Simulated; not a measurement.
# Zr: stress in a strained cell

Aim: deform Zr (equal xy, yz and zx engineering shear strains of -1 %) and compute stress, forces and field gradients with LAPW, PAW and all-electron datasets made for the crystal.

Method: DFT PBE, scalar-relativistic.

## 1. The system as given

The structure is hexagonal, space group P6_3/mmc (No. 194). The conventional cell has a = 3.232 Å, b = 3.232 Å, c = 5.147 Å, α = 90.00°, β = 90.00°, γ = 120.00°. Zr (site symmetry -6m2) is surrounded by 12 Zr at 3.18 to 3.23 Å.

Structure file:

```cif
data_structure
_symmetry_space_group_name_H-M 'P 1'
_symmetry_Int_Tables_number 1
_cell_length_a 3.2320
_cell_length_b 3.2320
_cell_length_c 5.1470
_cell_angle_alpha 90.000
_cell_angle_beta 90.000
_cell_angle_gamma 120.000
_cell_volume 46.56
loop_
_atom_site_label
_atom_site_type_symbol
_atom_site_fract_x
_atom_site_fract_y
_atom_site_fract_z
_atom_site_occupancy
Zr1 Zr 0.33333 0.66667 0.25000 1
Zr2 Zr 0.66667 0.33333 0.75000 1
```

Atoms are numbered in the order of the input: Zr1, Zr2.

## 2. After the deformation

Space group P6_3/mmc before, P-1 after.

## 3. All-electron LAPW

input.yaml

```yaml
crystal:
  lattice:
    - [3.2319982225, -0.0161599911, -0.0161599911]
    - [-1.629994074, 2.8070725612, -0.0059149673]
    - [-0.025735, -0.025735, 5.147]
  atoms:
    - { symbol: Zr, position: [0.3333333333, 0.6666666667, 0.25] }
    - { symbol: Zr, position: [0.6666666667, 0.3333333333, 0.75] }
kpoints:
  mp_grid: { grid: [13, 13, 7] }
  band_path:
    path:
      - [0.0, 0.0, 0.0]
      - [0.0, 0.0, 0.5]
      - [-0.5, 0.5, 0.0]
      - [0.0, 0.0, 0.0]
      - [0.0, -0.5, 0.0]
      - [-0.5, 0.0, 0.5]
      - [0.0, 0.0, 0.0]
      - [-0.5, 0.0, 0.0]
      - [0.0, -0.5, 0.5]
    npoints: 5
scf:
  occupations: { method: fermi_dirac, width: 0.08 }
hamiltonian:
  xc: pbe
  pseudopotentials: { kind: all_electron, lapw: { basis_error: 0.001 } }
output:
  forces: true
  stress: true
  eigenvalues: true
```

Launch:

```
dft run input.yaml --threads 1 --pin off --max-ram 3072MiB --backend cpu --events-out ev --progress --plain --runs-dir out
```

Log, cut to the lines that bear on the results:

```text
LAPW: plane waves up to 6.804 Å⁻¹, error target 1.0e-3 eV per atom; small_component_spin mean_spin; Zr in spheres of 1.577 Å, 22 of its electrons in bands, Dirac shells []
[...]
Pseudopotentials: kind: all_electron
Pseudopotential: Zr, LAPW, valence charge 22, Koelling and Harmon's equation, gaussian nucleus
Functional definition: PBE
[...]
Crystal: 2 atoms, lattice volume = 46.558 Å³
Basis set: ecut = 176.40347579619234 eV, 251 PW (Γ), exchange–correlation at level 2
Bands: 27, of which v1, the nominal top of the filled ones, is band 22 counted from 1 (21 counted from 0)
Symmetry: 2 space group operations
Space group: P-1 (ITA 2), of the structure as read, at distance tolerance 3.6e-5 Å
k-points: 592 of 1183
[...]
SCF iter   1: F=—  HF=-195854.412014 eV  |F-HF|=—  |Δ(HF+E_count)|=         —  Δρ=1.91e-2  dr2=1.60e-1  ethr=3.60e-4  ⟨swp⟩=2.7  Hψ=106243  notcnv=0
[...]
the basis was enlarged: its passes take 307.7 KiB over the memory plan, 1 of 1 planned eigensolver slots
[...]
SCF iter   8: F=-195854.242432 eV  HF=-195854.242432 eV  |F-HF|=7.07e-9  |Δ(HF+E_count)|=   2.62e-8  Δρ=8.31e-6  dr2=3.57e-8  ethr=7.69e-10  ⟨swp⟩=2.1  Hψ=49934  notcnv=0
[...]
NSCF: frozen V_eff on 41 k-points
SCF converged after 8 iterations
Free energy (F): -195854.242432 eV
[...]
E sigma→0 (E₀):  -195854.220017 eV
Entropy (-TS):   -0.044830 eV (-22.415 meV/atom)
Fermi energy:    15.763921 eV
[...]
--- Forces (eV/Å), atoms counted from 1 ---
  atom   1  Zr     0.02085032     0.00044120     0.00145069
  atom   2  Zr    -0.02085032    -0.00044120    -0.00145069
[...]
--- Stress (GPa, compression-positive) ---
        0.286630       0.476091       0.260023
        0.476091       0.295045       0.259472
        0.260023       0.259472       0.957927
  P = ⅓ Tr σ = 0.5132 GPa (5.132 kbar)
--- Band table (eV; the first three rows and the last of 592) ---
[...]
```

Wall time 1.8 min (1 thread of Arm Neoverse V2, shared host); peak memory 1.2 GiB.

Read from it: pressure 0.51 GPa; no gap; largest force 0.021 eV/Å.

## 4. PAW with frozen cores

input.yaml

```yaml
crystal:
  lattice:
    - [3.2319982225, -0.0161599911, -0.0161599911]
    - [-1.629994074, 2.8070725612, -0.0059149673]
    - [-0.025735, -0.025735, 5.147]
  atoms:
    - { symbol: Zr, position: [0.3333333333, 0.6666666667, 0.25] }
    - { symbol: Zr, position: [0.6666666667, 0.3333333333, 0.75] }
kpoints:
  mp_grid: { grid: [13, 13, 7] }
scf:
  occupations: { method: fermi_dirac, width: 0.08 }
hamiltonian:
  xc: pbe
  pseudopotentials: { kind: paw }
output:
  forces: true
  stress: true
  eigenvalues: true
  efg: { contact_densities: true }
```

Launch:

```
dft run input.yaml --threads 1 --pin off --max-ram 3072MiB --backend cpu --events-out ev --progress --plain --runs-dir out
```

Log, cut to the lines that bear on the results:

```text
Zr: output.efg is read without spin–orbit coupling, which moves field gradients at and beside such atoms by some per cent and up to a factor of two; PAW files take it under magnetization.noncollinear and magnetization.spin_orbit
[...]
Pseudopotentials: kind: paw
Pseudopotential: Zr, paw, valence charge 12, recommended cutoff 420 eV (normal)
[... 1 set-up line as earlier in the session ...]
[...]
Crystal: 2 atoms, lattice volume = 46.558 Å³
Basis set: ecut = 420 eV, 931 PW (Γ), exchange–correlation on 48×48×72 points (8 copies of the dense FFT grid, shifted against one another)
Bands: 16, of which v1, the nominal top of the filled ones, is band 12 counted from 1 (11 counted from 0)
[... 2 set-up lines as earlier in the session ...]
k-points: 592 of 1183
[...]
  atom   1  Zr     0.02083082     0.00044186     0.00145031
  atom   2  Zr    -0.02083082    -0.00044186    -0.00145031
[...]
--- Stress (GPa, compression-positive) ---
        0.263741       0.475642       0.259683
        0.475642       0.272149       0.259139
        0.259683       0.259139       0.937415
  P = ⅓ Tr σ = 0.4911 GPa (4.911 kbar)
--- PAW observables at the nuclei: V_zz in 10²¹ V/m², potentials from the cell's mean, atoms counted from 1 ---
  atom   1  Zr V_zz =    +4.257934   η = 0.0537   by run symmetry: allowed
            electrostatic potential = -5928.251569 V   contact ρ = 490537.679389 e/Å³
  atom   2  Zr V_zz =    +4.257934   η = 0.0537   by run symmetry: allowed
            electrostatic potential = -5928.251569 V   contact ρ = 490537.679389 e/Å³
--- Band table (eV; the first three rows and the last of 592) ---
  k-point 0: bands = ["-34.8127", "-34.6575", "-13.3422", "-12.4809", "-12.4685", "-12.3393", "-12.3364", "-12.3232", "8.3593", "10.9786", "14.7862", "14.9524", "15.0178", "15.1834", "15.4868", "15.6359"]
[...]
```

It took 19 s on 1 thread of Arm Neoverse V2, shared host; peak memory 0.62 GiB.

In short: pressure 0.49 GPa; no gap; largest force 0.021 eV/Å; Vzz Zr1 4.26 (η = 0.05) (10²¹ V/m²).

## 5. Datasets made for this crystal

input.yaml: that of step 4 with these lines changed.

```diff
@@ -14,3 +14,3 @@
   xc: pbe
-  pseudopotentials: { kind: paw }
+  pseudopotentials: { kind: all_electron, datasets: crystal }
 output:
```

Launch:

```
dft run input.yaml --threads 1 --pin off --max-ram 3072MiB --backend cpu --events-out ev --progress --plain --runs-dir out
```

Log, cut to the lines that bear on the results:

```text
[...]
band count auto-derived: 21 (N_el = 24.0; filled up to band 12; 16 by the electrons, moments and atoms)
Zr: output.efg is read without spin–orbit coupling, which moves field gradients at and beside such atoms by some per cent and up to a factor of two; PAW files take it under magnetization.noncollinear and magnetization.spin_orbit
[...]
[... 1 set-up line as earlier in the session ...]
Pseudopotential: Zr, paw, valence charge 12, recommended cutoff 240 eV (normal), Koelling and Harmon's equation, gaussian nucleus
[... 1 set-up line as earlier in the session ...]
[...]
Crystal: 2 atoms, lattice volume = 46.558 Å³
Basis set: ecut = 240 eV, 391 PW (Γ), exchange–correlation on 36×36×54 points (8 copies of the dense FFT grid, shifted against one another)
Bands: 21, of which v1, the nominal top of the filled ones, is band 12 counted from 1 (11 counted from 0)
[... 1 set-up line as earlier in the session ...]
[...]
  atom   1  Zr     0.02085345     0.00044272     0.00145268
  atom   2  Zr    -0.02085345    -0.00044272    -0.00145268
[...]
--- Stress (GPa, compression-positive) ---
        0.286449       0.476091       0.260087
        0.476091       0.294868       0.259554
        0.260087       0.259554       0.957734
  P = ⅓ Tr σ = 0.5130 GPa (5.130 kbar)
--- PAW observables at the nuclei: V_zz in 10²¹ V/m², potentials from the cell's mean, atoms counted from 1 ---
  atom   1  Zr V_zz =    +4.243738   η = 0.0530   by run symmetry: allowed
            electrostatic potential = -5928.240775 V   contact ρ = 490604.469470 e/Å³
  atom   2  Zr V_zz =    +4.243738   η = 0.0530   by run symmetry: allowed
            electrostatic potential = -5928.240775 V   contact ρ = 490604.469470 e/Å³
--- Band table (eV; the first three rows and the last of 592) ---
  k-point 0: bands = ["-33.0463", "-32.8911", "-11.5756", "-10.7151", "-10.7027", "-10.5736", "-10.5700", "-10.5572", "10.1259", "12.7459", "16.5527", "16.7189", "16.7847", "16.9494", "17.2534", "17.4025", "17.8895", "17.9401", "20.1820"]
[...]
```

Run time: 61 s. Hardware: 1 thread of Arm Neoverse V2, shared host; peak memory 1.2 GiB.

In short: pressure 0.51 GPa; largest force 0.021 eV/Å; Vzz Zr1 4.24 (η = 0.05) (10²¹ V/m²).

## 6. Side by side

Stress (GPa, compression positive):

| method | xx | yy | zz | yz | xz | xy |
| --- | --- | --- | --- | --- | --- | --- |
| LAPW | 0.29 | 0.30 | 0.96 | 0.26 | 0.26 | 0.48 |
| PAW | 0.26 | 0.27 | 0.94 | 0.26 | 0.26 | 0.48 |
| crystal datasets | 0.29 | 0.29 | 0.96 | 0.26 | 0.26 | 0.48 |

Forces (eV/Å):

| atom | LAPW x | LAPW y | LAPW z | PAW x | PAW y | PAW z | crystal datasets x | crystal datasets y | crystal datasets z |
| --- | --- | --- | --- | --- | --- | --- | --- | --- | --- |
| Zr1 | 0.021 | 0.000 | 0.001 | 0.021 | 0.000 | 0.001 | 0.021 | 0.000 | 0.001 |
| Zr2 | -0.021 | 0.000 | -0.001 | -0.021 | 0.000 | -0.001 | -0.021 | 0.000 | -0.001 |

| method | pressure (GPa) | largest force (eV/Å) | Vzz Zr1 (10²¹ V/m²) | SCF cycles, all passes |
| --- | --- | --- | --- | --- |
| LAPW | 0.51 | 0.021 | – | 8 |
| PAW | 0.49 | 0.021 | 4.26 | 6 |
| crystal datasets | 0.51 | 0.021 | 4.24 | 7 |

## 7. Results

| quantity | value |
| --- | --- |
| pressure | LAPW 0.51, PAW 0.49, crystal datasets 0.51 GPa |
| largest shear or deviatoric stress (LAPW) | 0.48 GPa |

In words: The largest part of the stress beyond the pressure is 0.48 GPa in size, in the xy component; the atoms are carried along and not relaxed. No run of the undeformed cell stands beside it, so the pressure holds what the given cell had before the change. PAW: stress within 0.02 GPa of LAPW, forces within 1 meV/Å. Crystal datasets: stress within 0.01 GPa of LAPW, forces within 1 meV/Å.
